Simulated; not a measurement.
# ScPt5Cl: from a guess to a relaxed structure, part 3 of 4

Where does this trial cell of ScPt5Cl go when cell and atoms are let free?

DFT PBE, scalar-relativistic, plane waves, PAW. Earlier steps stand in the parts before.

## (5) Spin check on a coarse mesh

File input.yaml:

```yaml
crystal:
  lattice:
    - [3.9239383575, 0.0, 0.0]
    - [0.0, 3.9239383575, 0.0]
    - [0.0, 0.0, 8.5517164619]
  atoms:
    - { symbol: Sc, position: [0.0, 0.0, 0.0] }
    - { symbol: Pt, position: [0.5, 0.5, 0.0], spin: 1.0 }
    - { symbol: Pt, position: [0.0, 0.5, 0.2284857466], spin: 1.0 }
    - { symbol: Pt, position: [0.5, 0.0, 0.2284857466], spin: 1.0 }
    - { symbol: Pt, position: [0.0, 0.5, 0.7715142534], spin: 1.0 }
    - { symbol: Pt, position: [0.5, 0.0, 0.7715142534], spin: 1.0 }
    - { symbol: Cl, position: [0.0, 0.0, 0.5] }
basis:
  ecutwfc: 420
kpoints:
  mp_grid: { grid: [4, 4, 2] }
hamiltonian:
  xc: pbe
scf:
  occupations: { method: gaussian, width: 0.1 }
  lower_state_search: "off"
output:
  forces: true
  stress: true
  eigenvalues: true
  populations: true
magnetization:
  spin_polarized: true
```

Command:

```
$ dft run input.yaml --threads 1 --pin off --max-ram 2560MiB --backend cpu --events-out ev --progress --plain --runs-dir out
```

What it wrote (excerpt; [...] marks lines left out):

```text
[...]
SCF converged after 19 iterations
Magnetization: 0.0001 μB (54.0000 up, 54.0000 down)
Absolute magnetization: 0.0001 μB (∫|ρ↑−ρ↓|, with the PAW one-centre terms)
Spin contamination: 0.0000 ħ² per cell (⟨S²⟩ above its minimum at these occupations)
[...]
Free energy (F): -65832.649006 eV
[...]
E sigma→0 (E₀):  -65832.630466 eV
Entropy (-TS):   -0.037082 eV (-5.297 meV/atom)
Fermi energy:    14.874398 eV
[...]
        0.000000       0.000000       0.172567
  P = ⅓ Tr σ = 0.0831 GPa (0.831 kbar)
--- Band table (eV; the first three rows and the last of 24) ---
[...]
--- Löwdin populations: 7 sites ---
  site symbol       q [e]    m [muB]
     0     Sc     10.6658    -0.0000
     1     Pt     17.7588     0.0000
     2     Pt     17.8671     0.0000
     3     Pt     17.8671     0.0000
     4     Pt     17.8671     0.0000
     5     Pt     17.8671     0.0000
     6     Cl      7.4208     0.0000
  spilling = 0.006354 (of n_electrons = 108.000000)
```

Run time: 18 s. Hardware: 1 thread of Intel Xeon Platinum 8488C (Sapphire Rapids), shared host; peak memory 0.57 GiB.

By site:

| atom | Löwdin electrons |
| --- | --- |
| Sc1 | 10.67 |
| Pt2 | 17.76 |
| Pt3 | 17.87 |
| Pt4 | 17.87 |
| Pt5 | 17.87 |
| Pt6 | 17.87 |
| Cl7 | 7.42 |

The Löwdin counts miss 0.69 of the 108 electrons, which the atomic orbitals do not span, so they are no charges.

The same cell is solved with trial moments on Pt. The largest site moment that stays is 0.00 μB and the cell's total 0.00 μB. The workflow keeps spin only above 0.25 μB on a site, so the next run goes without spin.

[end of part 3 of 4]
